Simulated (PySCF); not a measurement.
**SiF₆ (-2): NMR shifts in gas and solvents**

Aim: compute the NMR shifts of SiF₆ (-2) (`F[Si-2](F)(F)(F)(F)F`), and see what a dielectric continuum does where one was used.

Computed with PySCF 2.14.0, with density-fitted response routines of our own, on a single molecule, in the gas phase or a continuum. Atoms count from 0, in the outputs and in this text.

**What was measured.**

From NMR Tables, Some representative 19F chemical shifts, Université de Montpellier facility copy: 19F shift of F0, F2, F3, F4, F5, F6 against CFCl3 (phase not stated) -127 ppm.

How close the calculation comes is told below.

### Step 1. The molecule as given

7 atoms, charge -2, multiplicity 1; geometry from: GFN2-xTB. The atoms were then displaced at random by about 0.01 Å, so the start is not that level's minimum.

Bonds of the start (Å): F0–Si1 1.72, Si1–F2 1.70, Si1–F3 1.70, Si1–F4 1.71, Si1–F5 1.71, Si1–F6 1.70.

### Step 2. Optimising the geometry at PBE0-D3(BJ)/def2-TZVP

What the job is given:

```
{"job": {"xc": "PBE0", "basis": "def2-TZVP", "d3": "d3bj", "grid": 2, "shake": 0.01, "kind": "geom"}, "charge": -2, "multiplicity": 1}
F      0.302640    -0.602720    -1.584190
Si    -0.005230    -0.003910    -0.006130
F      1.464680     0.845640    -0.057610
F     -0.766480     1.370910    -0.648380
F      0.797770    -1.373780     0.627530
F     -0.285300     0.583700     1.577890
F     -1.474130    -0.848950     0.040950
```

Command:

```sh
OMP_NUM_THREADS=1 python probes_run.py task.json out
```

This one command runs all jobs of the session in turn.

The log of the run:

```text
step   0  E = -888.45694036  max force = 0.009044
step   1  E = -888.45750806  max force = 0.004294
step   2  E = -888.45491773  max force = 0.009670
step   3  E = -888.45716794  max force = 0.004461
step   4  E = -888.45765695  max force = 0.001900
step   5  E = -888.45770327  max force = 0.000556
step   6  E = -888.45769557  max force = 0.000923
step   7  E = -888.45770348  max force = 0.000481
step   8  E = -888.45770653  max force = 0.000382
optimisation converged
```

Wall time 2.1 min (1 thread of Arm Neoverse V2, shared host); peak memory 0.82 GiB.

Relaxation path: (the energy doesn't fall at every step)

```
step  energy from step 0 (eV)  largest force component (eV/Å)
   0                   0.0000                          0.4651
   1                  -0.0154                          0.2208
   2                   0.0550                          0.4973
   3                  -0.0062                          0.2294
   4                  -0.0195                          0.0977
   5                  -0.0208                          0.0286
   6                  -0.0206                          0.0475
   7                  -0.0208                          0.0247
   8                  -0.0208                          0.0196
```

Distances of close pairs at the start and the end, largest changes first:

```
  bond  before (Å)  after (Å)  change (Å)
Si1–F6       1.695      1.716      +0.021
Si1–F3       1.698      1.716      +0.018
Si1–F2       1.699      1.716      +0.017
Si1–F4       1.710      1.714      +0.005
F0–Si1       1.716      1.713      -0.002
Si1–F5       1.713      1.714      +0.001
```

The next job starts from the end point, and lists it.

```
                         at the end point                value
  point group (found at 0.08 Å tolerance)                   Oh
rotational constants (GHz, main isotopes)  2.263, 2.262, 2.260
```

### Step 3. Nuclear shieldings: PBE0/pcSseg-2

What the job is given:

```
{"job": {"kind": "nmr", "xc": "PBE0", "basis": "pcSseg-2"}, "charge": -2, "multiplicity": 1}
F      0.471719    -0.669273    -1.555220
Si     0.181000    -0.058330     0.019041
F      1.667859     0.795759    -0.036166
F     -0.624049     1.297732    -0.656338
F      0.984823    -1.413780     0.694166
F     -0.110613     0.553765     1.593148
F     -1.306434    -0.912555     0.074581
```

With the program's defaults for keys left out, this is: GIAO PBE0/pcSseg-2 NMR shielding, non-relativistic, gas phase.

The log of the run:

```text
coarse grid: 8144 points
cycle   1  E = -888.1961894145  dE =  4.285e-01  |g| = 1.345e+00  |ddm| = 2.102e+00
cycle   2  E = -887.9705374913  dE =  2.257e-01  |g| = 1.914e+00  |ddm| = 1.441e+00
cycle   3  E = -888.4733699850  dE = -5.028e-01  |g| = 3.054e-02  |ddm| = 7.773e-01
cycle   4  E = -888.4734591030  dE = -8.912e-05  |g| = 1.194e-02  |ddm| = 2.362e-02
cycle   5  E = -888.4734824810  dE = -2.338e-05  |g| = 2.842e-03  |ddm| = 9.901e-03
cycle   6  E = -888.4734835890  dE = -1.108e-06  |g| = 8.266e-04  |ddm| = 1.889e-03
final grid: 81552 points
cycle   7  E = -888.4636189539  dE = -8.065e-05  |g| = 2.809e-03  |ddm| = 2.060e-02
cycle   8  E = -888.4636186809  dE =  2.730e-07  |g| = 2.764e-03  |ddm| = 1.833e-03
cycle   9  E = -888.4636196270  dE = -9.461e-07  |g| = 7.446e-04  |ddm| = 1.220e-03
cycle  10  E = -888.4636196989  dE = -7.187e-08  |g| = 1.195e-04  |ddm| = 2.857e-04
cycle  11  E = -888.4636197004  dE = -1.500e-09  |g| = 5.417e-05  |ddm| = 7.511e-05
cycle  12  E = -888.4636197008  dE = -3.720e-10  |g| = 7.249e-06  |ddm| = 2.075e-05
converged SCF energy = -888.4636197008

GIAO shielding tensors (ppm)
atom      isotropic    diamagn.    paramagn.     s11        s22        s33       span
  0 F      336.270     475.122    -138.852    297.083    297.119    414.607    117.525
  1 Si     524.271     862.137    -337.866    524.120    524.242    524.452      0.332
  2 F      336.338     474.954    -138.616    297.027    297.070    414.918    117.890
  3 F      336.263     475.553    -139.291    296.907    297.017    414.863    117.956
  4 F      336.331     474.903    -138.572    297.086    297.154    414.751    117.665
  5 F      336.244     475.286    -139.042    297.026    297.059    414.647    117.621
  6 F      336.297     475.543    -139.246    296.959    296.965    414.968    118.009
```

It took 24 s on 1 thread of Arm Neoverse V2, shared host; peak memory 1.1 GiB.

Shifts follow as δ = σ(reference) − σ, with reference shieldings (ppm) from runs at the same level and on the same kind of geometry: 29Si TMS 342.2, 19F CFCl3 174.3. The references are single molecules in the gas phase, so shifts against H2O, NH3, PH3, H3PO4 or CFCl3 are not on the usual liquid scales and can be off by tens of ppm. Atoms listed in one row are averaged.

```
                 atoms            environment  σ (ppm)  δ (ppm)  measured
F0, F2, F3, F4, F5, F6  fluorine bonded to Si    336.3   -162.0    -127.0
                   Si1  silicon bonded to 6 F    524.3   -182.1         –
```

Sources of the measured values: NMR Tables, Some representative 19F chemical shifts, Université de Montpellier facility copy, against CFCl3.

Charges from the same density, by scheme (e):

```
                 atoms  Mulliken    IAO  Hirshfeld  ESP fit
F0, F2, F3, F4, F5, F6     -0.59  -0.65      -0.38    -0.61
                   Si1      1.55   1.88       0.27     1.65
```

Mayer bond orders: F0–Si1 0.70, Si1–F2 0.70, Si1–F3 0.70, Si1–F4 0.70, Si1–F5 0.70, Si1–F6 0.70.

Orbitals, density, ELF and potential are computed afterwards from the orbital file.

Frontier orbitals at PBE0/pcSseg-2, with the share of their density that lies nearest to each atom:

```
orbital  energy (eV)                                           lies on
   HOMO         0.81                         4 F atoms about 25 % each
   LUMO        11.82  F0, F5 about 31 % each; 4 F atoms about 9 % each
```

ELF in a plane through or near 3 of the atoms.

Values, 10 rows by 14 columns:
```
0.00 0.00 0.00 0.00 0.00 0.00 0.00 0.00 0.00 0.00 0.00 0.00 0.00 0.00
0.00 0.00 0.00 0.00 0.00 0.00 0.03 0.06 0.04 0.01 0.00 0.00 0.00 0.00
0.00 0.00 0.00 0.00 0.00 0.04 0.49 0.68 0.63 0.25 0.03 0.00 0.00 0.00
0.00 0.00 0.03 0.16 0.15 0.02 0.68 0.59 0.83 0.41 0.02 0.00 0.00 0.00
0.00 0.00 0.21 0.65 0.83 0.65 0.11 0.27 0.29 0.14 0.32 0.19 0.01 0.00
0.00 0.00 0.20 0.61 0.76 0.55 0.18 0.70 0.26 0.81 0.85 0.52 0.05 0.00
0.00 0.00 0.01 0.03 0.02 0.39 0.82 0.75 0.10 0.47 0.55 0.26 0.01 0.00
0.00 0.00 0.00 0.01 0.20 0.68 0.83 0.83 0.40 0.01 0.02 0.01 0.00 0.00
0.00 0.00 0.00 0.00 0.03 0.14 0.29 0.26 0.11 0.00 0.00 0.00 0.00 0.00
0.00 0.00 0.00 0.00 0.00 0.00 0.00 0.00 0.00 0.00 0.00 0.00 0.00 0.00
```
The map spans 8.5 Å across and 8.5 Å up, centred on the molecule. Atoms in the plane (x, y in Å): Si1 (0.0, 0.0), F3 (-0.3, -1.7), F4 (0.3, 1.7).

On the surface of density 0.002 e/bohr³ the electrostatic potential runs, from the 1st to the 99th percentile, from -10.59 V near F3 to -9.24 V near F6.

### Step 4. Nuclear shieldings: KT3/pcSseg-2

Settings changed since step 3:

```diff
@@ -1,2 +1,2 @@
-{"job": {"kind": "nmr", "xc": "PBE0", "basis": "pcSseg-2"}, "charge": -2, "multiplicity": 1}
+{"job": {"kind": "nmr", "xc": "KT3", "basis": "pcSseg-2", "pop": false}, "charge": -2, "multiplicity": 1}
 F      0.471719    -0.669273    -1.555220
```

Method: GIAO KT3/pcSseg-2 NMR shielding, non-relativistic, gas phase.

The log of the run:

```text
coarse grid: 8144 points
cycle   1  E = -897.8836068779  dE =  7.390e-01  |g| = 1.779e+00  |ddm| = 2.124e+00
cycle   2  E = -896.6655291038  dE =  1.218e+00  |g| = 3.295e+00  |ddm| = 2.774e+00
cycle   3  E = -898.3653623579  dE = -1.700e+00  |g| = 5.068e-02  |ddm| = 2.058e+00
cycle   4  E = -898.3657228310  dE = -3.605e-04  |g| = 9.156e-03  |ddm| = 4.598e-02
cycle   5  E = -898.3657260630  dE = -3.232e-06  |g| = 7.515e-03  |ddm| = 1.043e-02
cycle   6  E = -898.3657342177  dE = -8.155e-06  |g| = 2.670e-03  |ddm| = 4.693e-03
final grid: 81552 points
cycle   7  E = -898.3545189841  dE = -3.654e-04  |g| = 4.711e-02  |ddm| = 5.833e-02
cycle   8  E = -898.3540323071  dE =  4.867e-04  |g| = 7.424e-02  |ddm| = 4.895e-02
cycle   9  E = -898.3548067619  dE = -7.745e-04  |g| = 3.903e-03  |ddm| = 3.199e-02
cycle  10  E = -898.3548080885  dE = -1.327e-06  |g| = 1.411e-03  |ddm| = 2.056e-03
cycle  11  E = -898.3548083788  dE = -2.903e-07  |g| = 3.503e-04  |ddm| = 7.167e-04
cycle  12  E = -898.3548083961  dE = -1.730e-08  |g| = 9.154e-05  |ddm| = 2.518e-04
cycle  13  E = -898.3548083977  dE = -1.589e-09  |g| = 1.290e-05  |ddm| = 7.202e-05
cycle  14  E = -898.3548083978  dE = -1.819e-11  |g| = 7.549e-06  |ddm| = 8.399e-06
converged SCF energy = -898.3548083978

GIAO shielding tensors (ppm)
atom      isotropic    diamagn.    paramagn.     s11        s22        s33       span
  0 F      332.475     477.732    -145.257    290.445    290.481    416.499    126.054
  1 Si     527.266     865.342    -338.076    527.136    527.244    527.419      0.283
  2 F      332.518     477.545    -145.026    290.354    290.391    416.811    126.457
  3 F      332.435     478.188    -145.753    290.221    290.325    416.760    126.538
  4 F      332.516     477.494    -144.978    290.422    290.488    416.639    126.217
  5 F      332.445     477.905    -145.461    290.379    290.413    416.542    126.163
  6 F      332.472     478.175    -145.703    290.271    290.280    416.867    126.596
```

Run time: 26 s. Hardware: 1 thread of Arm Neoverse V2, shared host; peak memory 0.73 GiB.

This run: δ F0 -187.0, Si1 -167.9 ppm (means over like atoms).

### Step 5. Nuclear shieldings: wB97X-D/pcSseg-2

Settings changed since step 4:

```diff
@@ -1,2 +1,2 @@
-{"job": {"kind": "nmr", "xc": "KT3", "basis": "pcSseg-2", "pop": false}, "charge": -2, "multiplicity": 1}
+{"job": {"kind": "nmr", "xc": "wB97X-D", "basis": "pcSseg-2", "pop": false}, "charge": -2, "multiplicity": 1}
 F      0.471719    -0.669273    -1.555220
```

Method: GIAO wB97X-D/pcSseg-2 NMR shielding, non-relativistic, gas phase.

The log of the run:

```text
coarse grid: 8144 points
cycle   1  E = -888.7010526344  dE =  3.101e-01  |g| = 1.373e+00  |ddm| = 2.044e+00
cycle   2  E = -888.6893864962  dE =  1.167e-02  |g| = 1.555e+00  |ddm| = 1.126e+00
cycle   3  E = -888.9881602240  dE = -2.988e-01  |g| = 4.916e-02  |ddm| = 5.158e-01
cycle   4  E = -888.9885588223  dE = -3.986e-04  |g| = 8.725e-03  |ddm| = 5.999e-02
cycle   5  E = -888.9885715610  dE = -1.274e-05  |g| = 1.744e-03  |ddm| = 1.287e-02
cycle   6  E = -888.9885719567  dE = -3.957e-07  |g| = 6.779e-04  |ddm| = 2.255e-03
final grid: 81552 points
cycle   7  E = -888.9822332000  dE = -1.641e-04  |g| = 1.424e-02  |ddm| = 2.086e-02
cycle   8  E = -888.9822318201  dE =  1.380e-06  |g| = 1.543e-02  |ddm| = 1.018e-02
cycle   9  E = -888.9822602245  dE = -2.840e-05  |g| = 5.193e-04  |ddm| = 4.768e-03
cycle  10  E = -888.9822602620  dE = -3.751e-08  |g| = 2.449e-04  |ddm| = 4.573e-04
cycle  11  E = -888.9822602696  dE = -7.587e-09  |g| = 2.953e-05  |ddm| = 1.323e-04
cycle  12  E = -888.9822602697  dE = -1.087e-10  |g| = 2.220e-05  |ddm| = 2.814e-05
converged SCF energy = -888.9822602697

GIAO shielding tensors (ppm)
atom      isotropic    diamagn.    paramagn.     s11        s22        s33       span
  0 F      338.847     474.763    -135.916    300.936    300.968    414.638    113.702
  1 Si     524.898     861.960    -337.062    524.719    524.859    525.115      0.396
  2 F      338.949     474.613    -135.664    300.915    300.981    414.953    114.038
  3 F      338.862     475.171    -136.309    300.781    300.909    414.896    114.115
  4 F      338.926     474.556    -135.631    300.959    301.029    414.788    113.829
  5 F      338.823     474.919    -136.096    300.881    300.911    414.676    113.795
  6 F      338.910     475.171    -136.260    300.852    300.878    415.001    114.149
```

Run time: 25 s. Hardware: 1 thread of Arm Neoverse V2, shared host; peak memory 1.1 GiB.

Key values: δ F0 -153.9, Si1 -183.4 ppm (means over like atoms).

### Step 6. Shielding tensors: B97-2/pcSseg-2

Settings changed since step 5:

```diff
@@ -1,2 +1,2 @@
-{"job": {"kind": "nmr", "xc": "wB97X-D", "basis": "pcSseg-2", "pop": false}, "charge": -2, "multiplicity": 1}
+{"job": {"kind": "nmr", "xc": "B97-2", "basis": "pcSseg-2", "pop": false}, "charge": -2, "multiplicity": 1}
 F      0.471719    -0.669273    -1.555220
```

With the program's defaults for keys left out, this is: GIAO B97-2/pcSseg-2 NMR shielding, non-relativistic, gas phase.

The log of the run:

```text
coarse grid: 8144 points
cycle   1  E = -888.6758911925  dE =  4.723e-01  |g| = 1.439e+00  |ddm| = 2.104e+00
cycle   2  E = -888.3900752879  dE =  2.858e-01  |g| = 2.083e+00  |ddm| = 1.557e+00
cycle   3  E = -888.9904319616  dE = -6.004e-01  |g| = 2.785e-02  |ddm| = 8.698e-01
cycle   4  E = -888.9904989330  dE = -6.697e-05  |g| = 1.376e-02  |ddm| = 2.821e-02
cycle   5  E = -888.9905310953  dE = -3.216e-05  |g| = 3.211e-03  |ddm| = 1.125e-02
cycle   6  E = -888.9905323652  dE = -1.270e-06  |g| = 1.213e-03  |ddm| = 1.932e-03
final grid: 81552 points
cycle   7  E = -888.9689570306  dE = -7.737e-05  |g| = 1.716e-02  |ddm| = 2.445e-02
cycle   8  E = -888.9689275979  dE =  2.943e-05  |g| = 2.247e-02  |ddm| = 1.392e-02
cycle   9  E = -888.9689939716  dE = -6.637e-05  |g| = 8.845e-04  |ddm| = 8.263e-03
cycle  10  E = -888.9689940235  dE = -5.193e-08  |g| = 3.578e-04  |ddm| = 3.724e-04
cycle  11  E = -888.9689940408  dE = -1.730e-08  |g| = 7.116e-05  |ddm| = 1.497e-04
cycle  12  E = -888.9689940414  dE = -6.360e-10  |g| = 1.210e-05  |ddm| = 3.503e-05
converged SCF energy = -888.9689940414

GIAO shielding tensors (ppm)
atom      isotropic    diamagn.    paramagn.     s11        s22        s33       span
  0 F      340.963     475.560    -134.597    302.725    302.765    417.399    114.673
  1 Si     531.261     862.289    -331.028    531.100    531.236    531.447      0.347
  2 F      341.029     475.388    -134.359    302.679    302.715    417.693    115.014
  3 F      340.948     475.994    -135.046    302.547    302.652    417.644    115.097
  4 F      341.012     475.337    -134.325    302.717    302.785    417.535    114.818
  5 F      340.939     475.725    -134.786    302.672    302.707    417.437    114.766
  6 F      340.990     475.982    -134.993    302.609    302.619    417.742    115.133
```

Run time: 19 s. Hardware: 1 thread of Arm Neoverse V2, shared host; peak memory 0.93 GiB.

This run: δ F0 -165.0, Si1 -182.8 ppm (means over like atoms).

### Step 7. NMR shieldings: WP04/pcSseg-2 in chloroform

Settings changed since step 6:

```diff
@@ -1,2 +1,2 @@
-{"job": {"kind": "nmr", "xc": "B97-2", "basis": "pcSseg-2", "pop": false}, "charge": -2, "multiplicity": 1}
+{"job": {"kind": "nmr", "xc": "WP04", "basis": "pcSseg-2", "pop": false, "solvent": "chloroform"}, "charge": -2, "multiplicity": 1}
 F      0.471719    -0.669273    -1.555220
```

Level: GIAO WP04/pcSseg-2 NMR shielding, non-relativistic, IEF-PCM chloroform.

The log of the run:

```text
coarse grid: 8144 points
cycle   1  E = -902.0476195516  dE =  2.843e-01  |g| = 2.113e+00  |ddm| = 2.116e+00
cycle   2  E = -901.2128471684  dE =  8.348e-01  |g| = 3.227e+00  |ddm| = 2.100e+00
cycle   3  E = -902.6660250644  dE = -1.453e+00  |g| = 7.415e-02  |ddm| = 1.339e+00
cycle   4  E = -902.6667809305  dE = -7.559e-04  |g| = 2.749e-02  |ddm| = 5.495e-02
cycle   5  E = -902.6668834930  dE = -1.026e-04  |g| = 5.263e-03  |ddm| = 1.997e-02
cycle   6  E = -902.6668863754  dE = -2.882e-06  |g| = 2.686e-03  |ddm| = 2.654e-03
final grid: 81552 points
cycle   7  E = -902.6394918610  dE = -1.136e-04  |g| = 7.806e-03  |ddm| = 2.764e-02
cycle   8  E = -902.6394787240  dE =  1.314e-05  |g| = 1.248e-02  |ddm| = 7.021e-03
cycle   9  E = -902.6394998683  dE = -2.114e-05  |g| = 5.639e-04  |ddm| = 4.373e-03
cycle  10  E = -902.6394998905  dE = -2.219e-08  |g| = 2.877e-04  |ddm| = 3.122e-04
cycle  11  E = -902.6394999010  dE = -1.051e-08  |g| = 7.453e-05  |ddm| = 1.334e-04
cycle  12  E = -902.6394999016  dE = -6.755e-10  |g| = 1.029e-05  |ddm| = 2.972e-05
converged SCF energy = -902.6394999016

GIAO shielding tensors (ppm)
atom      isotropic    diamagn.    paramagn.     s11        s22        s33       span
  0 F      349.317     477.514    -128.197    311.373    311.402    425.174    113.801
  1 Si     528.183     864.609    -336.427    528.036    528.185    528.327      0.291
  2 F      349.386     477.352    -127.966    311.343    311.358    425.456    114.113
  3 F      349.290     477.919    -128.630    311.179    311.281    425.408    114.229
  4 F      349.345     477.308    -127.964    311.327    311.400    425.307    113.980
  5 F      349.296     477.668    -128.372    311.328    311.348    425.210    113.882
  6 F      349.352     477.902    -128.549    311.263    311.294    425.500    114.238
```

Wall time 19 s (1 thread of Arm Neoverse V2, shared host); peak memory 0.98 GiB.

In short: δ F0 -170.4, Si1 -199.1 ppm (means over like atoms).

### Step 8. NMR shieldings: wB97X-D/pcSseg-2 in chloroform

Settings changed since step 7:

```diff
@@ -1,2 +1,2 @@
-{"job": {"kind": "nmr", "xc": "WP04", "basis": "pcSseg-2", "pop": false, "solvent": "chloroform"}, "charge": -2, "multiplicity": 1}
+{"job": {"kind": "nmr", "xc": "wB97X-D", "basis": "pcSseg-2", "pop": false, "solvent": "chloroform"}, "charge": -2, "multiplicity": 1}
 F      0.471719    -0.669273    -1.555220
```

With the program's defaults for keys left out, this is: GIAO wB97X-D/pcSseg-2 NMR shielding, non-relativistic, IEF-PCM chloroform.

The log of the run:

```text
coarse grid: 8144 points
cycle   1  E = -888.9774325533  dE =  3.378e-02  |g| = 1.374e+00  |ddm| = 2.044e+00
cycle   2  E = -888.9652168421  dE =  1.222e-02  |g| = 1.552e+00  |ddm| = 1.109e+00
cycle   3  E = -889.2627268907  dE = -2.975e-01  |g| = 4.789e-02  |ddm| = 5.135e-01
cycle   4  E = -889.2631003674  dE = -3.735e-04  |g| = 7.956e-03  |ddm| = 5.595e-02
cycle   5  E = -889.2631109090  dE = -1.054e-05  |g| = 1.521e-03  |ddm| = 1.157e-02
cycle   6  E = -889.2631111458  dE = -2.368e-07  |g| = 6.410e-04  |ddm| = 1.856e-03
final grid: 81552 points
cycle   7  E = -889.2567875139  dE = -1.641e-04  |g| = 1.426e-02  |ddm| = 2.078e-02
cycle   8  E = -889.2567862875  dE =  1.226e-06  |g| = 1.540e-02  |ddm| = 1.004e-02
cycle   9  E = -889.2568145478  dE = -2.826e-05  |g| = 5.172e-04  |ddm| = 4.750e-03
cycle  10  E = -889.2568145846  dE = -3.680e-08  |g| = 2.401e-04  |ddm| = 4.426e-04
cycle  11  E = -889.2568145918  dE = -7.183e-09  |g| = 2.769e-05  |ddm| = 1.245e-04
cycle  12  E = -889.2568145919  dE = -1.023e-10  |g| = 2.105e-05  |ddm| = 2.646e-05
converged SCF energy = -889.2568145919

GIAO shielding tensors (ppm)
atom      isotropic    diamagn.    paramagn.     s11        s22        s33       span
  0 F      338.785     473.780    -134.995    301.405    301.417    413.532    112.127
  1 Si     523.881     862.269    -338.388    523.704    523.837    524.102      0.398
  2 F      338.907     473.643    -134.736    301.396    301.464    413.861    112.465
  3 F      338.825     474.175    -135.349    301.275    301.402    413.799    112.524
  4 F      338.880     473.584    -134.704    301.450    301.499    413.692    112.242
  5 F      338.764     473.932    -135.168    301.356    301.365    413.571    112.215
  6 F      338.873     474.176    -135.303    301.342    301.368    413.908    112.566
```

It took 26 s on 1 thread of Arm Neoverse V2, shared host; peak memory 1.1 GiB.

Key values: δ F0 -151.7, Si1 -182.6 ppm (means over like atoms).

### Step 9. Side by side: NMR shifts

Shifts (ppm), means over like atoms, with basis size and wall time (the measured row can stand on another reference than the computed rows):

```
                           run      F0     Si1  functions  time
                 PBE0/pcSseg-2  -162.0  -182.1        259  24 s
                  KT3/pcSseg-2  -187.0  -167.9        259  26 s
              wB97X-D/pcSseg-2  -153.9  -183.4        259  25 s
                B97-2/pcSseg-2  -165.0  -182.8        259  19 s
   WP04/pcSseg-2 in chloroform  -170.4  -199.1        259  19 s
wB97X-D/pcSseg-2 in chloroform  -151.7  -182.6        259  26 s
                      measured  -127.0       –          –     –
```

Measured: NMR Tables, Some representative 19F chemical shifts, Université de Montpellier facility copy.

### Step 10. Outcome

| quantity | value |
| --- | --- |
| point group | Oh |
| rotational constants (main isotopes) | 2.26, 2.26, 2.26 GHz |
| 19F shifts against CFCl3 (PBE0/pcSseg-2, means over atoms taken as alike) | -162.0 ppm |
| 29Si shifts against TMS (PBE0/pcSseg-2) | -182.1 ppm |
| measured, and computed on the same scale | F0 δ -127.0, -162.0 ppm |
| range of the shift of F0 (wB97X-D/pcSseg-2 runs) | -153.9 to -151.7 ppm |

In words: Relaxing lowered the energy by 0.021 eV in 8 steps; the close pair that moved most is Si1–F6, from 1.695 to 1.716 Å. No frequency check was run at this level, so the end point may be a saddle. At PBE0/pcSseg-2: Shielding is most anisotropic at F0, F2, F3, F4, F5, F6 (span 118 ppm, paramagnetic term -139 ppm). The one measured 19F shift is missed by -35.0 ppm (computed less measured, unscaled). Vibration, temperature and solvent are missing from the calculation, so part of the miss against the measured shifts is not the functional's. At one level, wB97X-D/pcSseg-2: In ppm, F0 (with its like atoms) moves most: its shift spreads over 2.3 ppm, from -153.9 (wB97X-D/pcSseg-2) to -151.7 (wB97X-D/pcSseg-2 in chloroform). Most of that comes from the computed reference, not from the atom's own shielding. At PBE0/pcSseg-2 the HOMO lies above zero (+0.81 eV), as often for anions in the gas phase: self-interaction error lifts it, or the electron is held by the finite basis alone; counter-ions and solvent are missing.
